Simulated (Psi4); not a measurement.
# CuF (fluorocopper): HF/def2-TZVPP

What is the energy change on altering one bond length of CuF (fluorocopper) at HF/def2-TZVPP? 

The results are computed with Psi4 1.11.

1 further run of the same task is left out (set aside as unsound or not needed).

**Experimental background.**

From NIST CCCBDB, for the gas: dipole moment 5.77 D.

How close the calculation comes is told below.

## 1. The system as given

CuF: 2 atoms, total charge 0, spin state singlet. As SMILES, `[F][Cu]`. The coordinates come from a PBE0-D4/def2-TZVP relaxation.

Bond lengths: F1–Cu2 1.765 Å.

## 2. Energy and forces at HF/def2-TZVPP

calc.dat

```
memory 2200 MB

molecule {
  F
  Cu 1 R2

  R2 = 1.764692
  symmetry c1
  no_reorient
  no_com
}

set globals {
  reference     rhf
  puream        true
  e_convergence 1e-09
  d_convergence 1e-08
  scf_type      pk
}

e_tot, wfn = gradient('hf/def2-TZVPP', return_wfn=True)
oeprop(wfn, 'MULLIKEN_CHARGES', 'MAYER_INDICES', 'DIPOLE')
print_variables()
```

Launch:

```console
$ psi4 -n 1 calc.dat calc.out
```

calc.out:

```text
[...]
  Running in c1 symmetry.
[...]
  Nuclear repulsion =   78.265925150037503
[...]
  Multiplicity = 1
[...]
  Nalpha       = 19
  Nbeta        = 19
[...]
    Number of basis functions: 95
[...]
   @RHF iter   1: -1736.25892835342052   -1.63552e+00   3.90222e-02 DIIS/ADIIS
[...]
   @RHF iter  14: -1738.41757022056754   -1.50067e-11   7.15142e-09 DIIS
[...]
    Orbital Energies [Eh]
    ---------------------
    Doubly Occupied:
       1A   -328.824270     2A    -40.851270     3A    -35.651916
       4A    -35.651916     5A    -35.647669     6A    -26.129371
       7A     -5.044807     8A     -3.359433     9A     -3.358277
      10A     -3.358277    11A     -1.395731    12A     -0.569277
      13A     -0.552137    14A     -0.552137    15A     -0.524800
      16A     -0.524800    17A     -0.463372    18A     -0.463372
      19A     -0.437830
[...]
  @RHF Final Energy: -1738.41757022056754
   => Energetics <=
    Nuclear Repulsion Energy =             78.2659251500375035
    One-Electron Energy =               -2586.6456699387199478
    Two-Electron Energy =                 769.9621745681148468
    Total Energy =                      -1738.4175702205675407
[...]
  -Total Gradient:
     Atom            X                  Y                   Z
    ------   -----------------  -----------------  -----------------
       1       -0.000000000001    -0.000000000000     0.021994290937
       2        0.000000000001     0.000000000000    -0.021994290925
[...]
 Multipole Moments:
 ------------------------------------------------------------------------------------
     Multipole            Electronic (a.u.)      Nuclear  (a.u.)        Total (a.u.)
 ------------------------------------------------------------------------------------
 L = 1.  Multiply by 2.5417464519 to convert [e a0] to [Debye]
 Dipole X            :         -0.0000000            0.0000000           -0.0000000
 Dipole Y            :         -0.0000000            0.0000000           -0.0000000
 Dipole Z            :          3.1355480           -0.6273556            2.5081924
 Magnitude           :                                                    2.5081924
[...]
  Mulliken Charges: (a.u.)
   Center  Symbol    Alpha    Beta     Spin     Total
       1     F     4.85922  4.85922  0.00000 -0.71844
       2    CU    14.14078 14.14078  0.00000  0.71844
   Total alpha = 19.00000, Total beta = 19.00000, Total charge =  0.00000
  Mayer Bond Indices:
[...]
```

Run time: 25 s. Hardware: 1 thread of Intel Xeon at 2.50GHz (Skylake/Cascade Lake), shared host; peak memory 0.39 GiB.

## 3. The distorted shape, same level

input.json

```json
{
  "schema_name": "qcschema_input",
  "schema_version": 1,
  "molecule": {
    "schema_name": "qcschema_molecule",
    "schema_version": 2,
    "symbols": ["F", "Cu"],
    "geometry": [2.83834596, -1.0164251, 1.42512562, -1.41920322, 0.50822294, -0.71257793],
    "molecular_charge": 0,
    "molecular_multiplicity": 1,
    "fix_symmetry": "c1",
    "fix_com": true,
    "fix_orientation": true
  },
  "driver": "gradient",
  "model": {
    "method": "hf",
    "basis": "def2-TZVPP"
  },
  "keywords": {
    "puream": true,
    "e_convergence": 1e-09,
    "d_convergence": 1e-08,
    "scf_type": "pk"
  }
}
```

Launch:

```console
$ psi4 --qcschema input.json -n 1 --memory 2200MB
```

stdout:

```text
[...]
  Running in c1 symmetry.
[...]
  Nuclear repulsion =   52.178034400808798
[...]
  Multiplicity = 1
[...]
  Nalpha       = 19
  Nbeta        = 19
[...]
    Number of basis functions: 95
[...]
   @RHF iter   1: -1736.27382426890154   -2.18211e+00   3.85466e-02 ADIIS/DIIS
[...]
   @RHF iter  14: -1738.35123458317571   -7.27596e-12   4.87348e-09 DIIS
[...]
    Orbital Energies [Eh]
    ---------------------
    Doubly Occupied:
       1A   -328.896140     2A    -40.916558     3A    -35.717509
       4A    -35.717509     5A    -35.715819     6A    -26.043476
       7A     -5.110271     8A     -3.427112     9A     -3.427112
      10A     -3.424850    11A     -1.286655    12A     -0.593980
      13A     -0.593980    14A     -0.591430    15A     -0.591430
      16A     -0.590292    17A     -0.396081    18A     -0.396081
      19A     -0.384616
[...]
  @RHF Final Energy: -1738.35123458317571
   => Energetics <=
    Nuclear Repulsion Energy =             52.1780344008087980
    One-Electron Energy =               -2533.4167387803781821
    Two-Electron Energy =                 742.8874697963935887
    Total Energy =                      -1738.3512345831757102
[...]
 Multipole Moments:
 ------------------------------------------------------------------------------------
     Multipole            Electronic (a.u.)      Nuclear  (a.u.)        Total (a.u.)
 ------------------------------------------------------------------------------------
 L = 1.  Multiply by 2.5417464519 to convert [e a0] to [Debye]
 Dipole X            :         11.9819825          -15.6117797           -3.6297972
 Dipole Y            :         -4.2907922            5.5906394            1.2998472
 Dipole Z            :          6.0161183           -7.8386294           -1.8225110
 Magnitude           :                                                    4.2645723
[...]
  -Total Gradient:
     Atom            X                  Y                   Z
    ------   -----------------  -----------------  -----------------
       1        0.040015131905    -0.014329603688     0.020091485949
       2       -0.040015131856     0.014329603695    -0.020091485957
[...]
```

The result, in JSON:

```text
{
 "driver": "gradient",
 "model": {
  "method": "hf",
  "basis": "def2-TZVPP"
 },
 "success": true,
 "return_result": [0.04001513190498261, -0.014329603687763301, 0.02009148594912566, -0.04001513185561812, 0.014329603694506247, -0.020091485956772417],
 "properties": {
  "calcinfo_nbasis": 95,
  "calcinfo_nmo": 95,
  "calcinfo_nalpha": 19,
  "calcinfo_nbeta": 19,
  "calcinfo_natom": 2,
  "nuclear_repulsion_energy": 52.1780344008088,
  "return_energy": -1738.3512345831757,
  "return_gradient": [0.04001513190498261, -0.014329603687763301, 0.02009148594912566, -0.04001513185561812, 0.014329603694506247, -0.020091485956772417],
  "scf_one_electron_energy": -2533.416738780378,
  "scf_two_electron_energy": 742.8874697963936,
  "scf_dipole_moment": [-3.629797223429943, 1.2998471628456851, -1.8225110462063787],
  "scf_total_energy": -1738.3512345831757,
  "scf_total_gradient": [0.04001513190498261, -0.014329603687763301, 0.02009148594912566, -0.04001513185561812, 0.014329603694506247, -0.020091485956772417],
  "scf_iterations": 14
 }
}
```

It took 28 s on 1 thread of Intel Xeon at 2.50GHz (Skylake/Cascade Lake), shared host; peak memory 0.4 GiB.

## 4. Summary of results

At HF/def2-TZVPP:

| quantity | value |
| --- | --- |
| first shape: total energy | -1738.41757 Eh |
| first shape: dipole moment | 6.38 D |
| first shape: HOMO energy | -11.91 eV |
| first shape: LUMO energy | -0.05 eV |
| first shape: HOMO–LUMO gap | 11.87 eV |
| first shape: largest force on an atom | 1.131 eV/Å |
| distorted shape: total energy | -1738.35123 Eh |
| distorted shape: dipole moment | 10.84 D |
| distorted shape: HOMO energy | -10.47 eV |
| distorted shape: LUMO energy | -1.29 eV |
| distorted shape: HOMO–LUMO gap | 9.18 eV |
| distorted shape: largest force on an atom | 2.418 eV/Å |
| energy change with the F1–Cu2 bond stretched from 1.765 to 2.647 Å | 1.805 eV |

What this shows: With the F1–Cu2 bond stretched from 1.765 to 2.647 Å the energy rises by 1.81 eV (42 kcal/mol). The first shape isn't relaxed at this level, so the change isn't measured from a minimum. A restricted reference can't describe the breaking bond well at this length. The largest force (first shape) is 1.13 eV/Å: the shape isn't a stationary point for this species at this level. The measured dipole moment is 5.77 D (NIST CCCBDB); the computed value is 0.61 D (10 %) too high.
